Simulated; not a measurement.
# C₈H₁₆FNOSiTi: one molecule under many settings, part 2 of 2

Gaussian basis; the settings change from run to run. Earlier steps stand in the parts before.

## Step 7: BLYP/def2-mTZVP

Contents of in.yaml:

```yaml
crystal:
  periodic: [false, false, false]
  atoms:
    - {symbol: C, position_ang: [-3.269262, -0.900307, 0.053430]}
    - {symbol: O, position_ang: [-1.939946, -1.325428, 0.168655]}
    - {symbol: Ti, position_ang: [-0.454113, -0.447134, -0.397146]}
    - {symbol: F, position_ang: [-0.683147, 0.032107, -2.108494]}
    - {symbol: N, position_ang: [-0.694947, 1.210432, 0.473625]}
    - {symbol: C, position_ang: [-1.007641, 1.324089, 1.873112]}
    - {symbol: C, position_ang: [-0.183609, 2.433672, -0.092371]}
    - {symbol: C, position_ang: [0.656691, -2.593987, -0.168163]}
    - {symbol: C, position_ang: [0.825567, -1.872442, 1.035356]}
    - {symbol: C, position_ang: [1.597864, -0.732299, 0.751559]}
    - {symbol: C, position_ang: [1.905530, -0.723286, -0.636860]}
    - {symbol: Si, position_ang: [2.933052, 0.542561, -1.524900]}
    - {symbol: C, position_ang: [1.317041, -1.894583, -1.187402]}
    - {symbol: H, position_ang: [-3.372363, 0.165726, 0.291947]}
    - {symbol: H, position_ang: [-3.641720, -1.057311, -0.964989]}
    - {symbol: H, position_ang: [-3.895847, -1.477260, 0.741718]}
    - {symbol: H, position_ang: [-0.116521, 1.556472, 2.477073]}
    - {symbol: H, position_ang: [-1.437954, 0.393448, 2.248694]}
    - {symbol: H, position_ang: [-1.734997, 2.129273, 2.045963]}
    - {symbol: H, position_ang: [0.750639, 2.753841, 0.393074]}
    - {symbol: H, position_ang: [-0.912502, 3.246857, 0.027834]}
    - {symbol: H, position_ang: [0.007934, 2.315317, -1.160683]}
    - {symbol: H, position_ang: [0.064681, -3.488883, -0.287937]}
    - {symbol: H, position_ang: [0.396734, -2.131748, 1.992179]}
    - {symbol: H, position_ang: [1.893273, 0.025834, 1.462732]}
    - {symbol: H, position_ang: [2.279881, 0.982525, -2.784228]}
    - {symbol: H, position_ang: [4.269800, -0.017643, -1.860520]}
    - {symbol: H, position_ang: [3.123146, 1.714192, -0.629309]}
    - {symbol: H, position_ang: [1.322745, -2.164014, -2.233968]}
basis:
  gaussian: {orbitals: def2-mTZVP}
hamiltonian: {xc: {name: BLYP}}
output: {forces: true}
```

Run with:

```bash
dft run in.yaml --threads 11 --pin off --events-out ev --progress --plain --max-ram 110592MiB --backend cuda --devices 0, --max-vram 75GiB
```

What it wrote (excerpt; [...] marks lines left out):

```text
Functional definition: BLYP
  name "BLYP"
  cite "Becke, Phys. Rev. A 38, 3098 (1988) doi:10.1103/PhysRevA.38.3098"
  cite "Lee, Yang & Parr, Phys. Rev. B 37, 785 (1988) doi:10.1103/PhysRevB.37.785"
[...]
3165 factors; their error is unknown
[...]
mean field -45807.72374172 eV, -1683.4027979179 hartree, gradient 2.1e-5 eV, S^2 0.000000; 0 other end points of the search recorded, 0 dependent functions left out
[...]
reference -45807.72434157 eV, -1683.4028199619 hartree; 62, 62 occupied and 255, 255 virtual orbitals, 3165 factors
Total energy: -45807.72434157 eV, -1683.4028199619 hartree
Atom 0 at    -3.269262    -0.900307     0.053430 Å, force    -0.673810     0.171363    -0.043392 eV/Å
Atom 1 at    -1.939946    -1.325428     0.168655 Å, force     0.017861    -0.709756     0.374125 eV/Å
Atom 2 at    -0.454113    -0.447134    -0.397146 Å, force     0.327246    -0.186555     0.012385 eV/Å
[...]
Atom 19 at     0.750639     2.753841     0.393074 Å, force     0.171603     0.109975     0.069358 eV/Å
Atom 20 at    -0.912502     3.246857     0.027834 Å, force    -0.121047     0.196396     0.007680 eV/Å
Atom 21 at     0.007934     2.315317    -1.160683 Å, force     0.026133     0.040554    -0.149730 eV/Å
Atom 22 at     0.064681    -3.488883    -0.287937 Å, force    -0.105305    -0.173383    -0.023440 eV/Å
Atom 23 at     0.396734    -2.131748     1.992179 Å, force    -0.070157    -0.059648     0.182362 eV/Å
Atom 24 at     1.893273     0.025834     1.462732 Å, force     0.068085     0.111711     0.139240 eV/Å
Atom 25 at     2.279881     0.982525    -2.784228 Å, force     0.000589     0.048892    -0.098786 eV/Å
Atom 26 at     4.269800    -0.017643    -1.860520 Å, force     0.108324    -0.009651    -0.042269 eV/Å
Atom 27 at     3.123146     1.714192    -0.629309 Å, force     0.042185     0.092053     0.031268 eV/Å
Atom 28 at     1.322745    -2.164014    -2.233968 Å, force     0.000033    -0.063240    -0.190182 eV/Å
Dipole moment:    -0.141801     0.112723     0.433918 e Å
```

Wall time 2.3 s (1 × H100 with 11 threads of AMD EPYC 7R13, shared host).

Largest force 1.043 eV/Å, dipole 2.26 D.

## Step 8: B2GP-PLYP/6-31G

This run has density fitting with def2-universal-jkfit, high accuracy, the search for lower states set to light.

Edit in.yaml of step 7 so:

```diff
@@ -33,4 +33,6 @@
 basis:
-  gaussian: {orbitals: def2-mTZVP}
-hamiltonian: {xc: {name: BLYP}}
+  gaussian: {orbitals: 6-31G, fitting: {mean_field: def2-universal-jkfit}}
+hamiltonian: {xc: {name: B2GP-PLYP}}
+accuracy: high
+scf: {lower_state_search: light}
 output: {forces: true}
```

Run with:

```bash
dft run in.yaml --threads 11 --pin off --events-out ev --progress --plain --max-ram 110592MiB --backend cpu
```

What it wrote (excerpt; [...] marks lines left out):

```text
Functional definition: B2GP-PLYP
  name "B2GP-PLYP"
  cite "Karton, Tarnopolsky, Lamère, Schatz & Martin, J. Phys. Chem. A 112, 12868 (2008) doi:10.1021/jp801805p"
  cite "Becke, Phys. Rev. A 38, 3098 (1988) doi:10.1103/PhysRevA.38.3098"
  cite "Lee, Yang & Parr, Phys. Rev. B 37, 785 (1988) doi:10.1103/PhysRevB.37.785"
[...]
1511 factors; integrals over basis functions are off by at most 7.1e-2 eV
[...]
mean field -45745.14327935 eV, -1681.1030083445 hartree, gradient 5.0e-8 eV, S^2 0.000000; 0 other end points of the search recorded, 0 dependent functions left out
21 core orbitals not correlated: weight in the atoms' cores, before any rotation towards them, 1.000 or more for the frozen orbitals, at most 0.000 for the correlated occupied ones
reference -45745.14331306 eV, -1681.1030095831 hartree; 41, 41 occupied and 111, 111 virtual orbitals, 1511 factors
[...]
Atom 19 at     0.750639     2.753841     0.393074 Å, force     0.020047    -0.001244     0.011301 eV/Å
Atom 20 at    -0.912502     3.246857     0.027834 Å, force    -0.010993     0.021728    -0.002021 eV/Å
Atom 21 at     0.007934     2.315317    -1.160683 Å, force    -0.023249    -0.017963    -0.003117 eV/Å
Atom 22 at     0.064681    -3.488883    -0.287937 Å, force     0.053409     0.001951     0.015303 eV/Å
Atom 23 at     0.396734    -2.131748     1.992179 Å, force     0.065589    -0.036822    -0.008967 eV/Å
Atom 24 at     1.893273     0.025834     1.462732 Å, force     0.063222    -0.049153     0.013993 eV/Å
Atom 25 at     2.279881     0.982525    -2.784228 Å, force    -0.082517     0.094326    -0.207738 eV/Å
Atom 26 at     4.269800    -0.017643    -1.860520 Å, force     0.235436    -0.058942    -0.067428 eV/Å
Atom 27 at     3.123146     1.714192    -0.629309 Å, force     0.037102     0.206382     0.130107 eV/Å
Atom 28 at     1.322745    -2.164014    -2.233968 Å, force     0.049900    -0.033988     0.018520 eV/Å
Dipole moment:    -0.138919     0.224038     0.483366 e Å
```

Wall time 17 s (11 threads of AMD EPYC 7R13, shared host).

Largest force 1.753 eV/Å, dipole 2.64 D.

## Step 9: B97M-V/def2-mTZVPP

Set apart from the defaults: density fitting with def2-universal-jkfit.

Edit in.yaml of step 8 so:

```diff
@@ -33,6 +33,4 @@
 basis:
-  gaussian: {orbitals: 6-31G, fitting: {mean_field: def2-universal-jkfit}}
-hamiltonian: {xc: {name: B2GP-PLYP}}
-accuracy: high
-scf: {lower_state_search: light}
+  gaussian: {orbitals: def2-mTZVPP, fitting: {mean_field: def2-universal-jkfit}}
+hamiltonian: {xc: {name: B97M-V}}
 output: {forces: true}
```

Run with:

```bash
dft run in.yaml --threads 11 --pin off --events-out ev --progress --plain --max-ram 110592MiB --backend cuda --devices 0, --max-vram 75GiB
```

What it wrote (excerpt; [...] marks lines left out):

```text
Functional definition: B97M-V
  name "B97M-V"
  cite "Mardirossian & Head-Gordon, J. Chem. Phys. 142, 074111 (2015) doi:10.1063/1.4907719"
  cite "Becke, J. Chem. Phys. 107, 8554 (1997) doi:10.1063/1.475007"
  cite "Vydrov & Van Voorhis, J. Chem. Phys. 133, 244103 (2010) doi:10.1063/1.3521275"
  # Of w^i u^j: cxij and so on, Table III.
[...]
  gx(w, u) = cx00 + cx01*u + cx02*u^2 + (cx10 + cx11*u)*w
  gss(w, u) = css00 + css02*u^2 + css10*w + (css32*w^3 + css42*w^4)*u^2
  gos(w, u) = cos00 + cos01*u + cos03*u^3 + cos10*w + cos32*w^3*u^2
[...]
      + integral(e_c_pw_mod_opposite_spin*gos(b97_w_opposite, b97_u_opposite)) + vv10(b, c)
1511 factors; integrals over basis functions are off by at most 1.6e0 eV
[...]
mean field -45804.21981093 eV, -1683.2740308364 hartree, gradient 1.5e-5 eV, S^2 0.000000; 0 other end points of the search recorded, 0 dependent functions left out
[...]
Atom 19 at     0.750639     2.753841     0.393074 Å, force    -0.101826    -0.024246    -0.054739 eV/Å
Atom 20 at    -0.912502     3.246857     0.027834 Å, force     0.091129    -0.088065    -0.012215 eV/Å
Atom 21 at     0.007934     2.315317    -1.160683 Å, force    -0.025481    -0.006065     0.144196 eV/Å
Atom 22 at     0.064681    -3.488883    -0.287937 Å, force     0.090710     0.154554     0.020120 eV/Å
Atom 23 at     0.396734    -2.131748     1.992179 Å, force     0.059677     0.043711    -0.152352 eV/Å
Atom 24 at     1.893273     0.025834     1.462732 Å, force    -0.061760    -0.096497    -0.107746 eV/Å
Atom 25 at     2.279881     0.982525    -2.784228 Å, force     0.051718    -0.002044     0.047230 eV/Å
Atom 26 at     4.269800    -0.017643    -1.860520 Å, force    -0.046139     0.050766    -0.003320 eV/Å
Atom 27 at     3.123146     1.714192    -0.629309 Å, force    -0.001484    -0.040528    -0.046801 eV/Å
Atom 28 at     1.322745    -2.164014    -2.233968 Å, force    -0.009489     0.051304     0.165925 eV/Å
Dipole moment:    -0.134091     0.084280     0.446900 e Å
```

Run time: 3.1 s. Hardware: 1 × H100 with 11 threads of AMD EPYC 7R13, shared host.

Largest force 0.362 eV/Å, dipole 2.28 D.

## Step 10: The runs in one table

```csv
level,charge,multiplicity,geometry,functions,energy (eV),time
wB97M-V/aug-pcseg-2,-1,2,relaxed,1005,-45806.350,41 s
wB97M-V/def2-TZVP,0,1,relaxed,519,-45805.689,14 s
PBE0-DH/def2-mTZVPP,0,1,relaxed,364,-45784.781,4.2 s
CCSD/def2-SVPD,0,1,relaxed,412,-45719.548,9 s
LC-wPBE/aug-pcseg-2,1,2,relaxed,1005,-45789.807,19 s
BLYP/def2-mTZVP,0,1,relaxed,317,-45807.724,2.3 s
B2GP-PLYP/6-31G,0,1,relaxed,173,-45762.011,17 s
B97M-V/def2-mTZVPP,0,1,relaxed,364,-45804.220,3.1 s
```

## Step 11: Results

The summary covers parts 1 to 2.

```
                                         quantity                      value
                                             runs                          8
                                         quickest     BLYP/def2-mTZVP, 2.3 s
                                          slowest  wB97M-V/aug-pcseg-2, 41 s
spread of total energies, same state and geometry                    88.2 eV
                  dipole, same state and geometry             2.13 to 2.64 D
```

In words: wB97M-V/aug-pcseg-2 took 18 times as long as BLYP/def2-mTZVP. The jobs differ in tasks and options as well as level. The totals spread over 88 eV; they can't be compared across methods or bases. At the PBE0-D4/def2-TZVP geometry and in the same state, runs without warnings or point charges leave forces up to 1.75 eV/Å (B2GP-PLYP/6-31G). At that geometry and state the dipole changes by 24 % between the lowest and highest value.
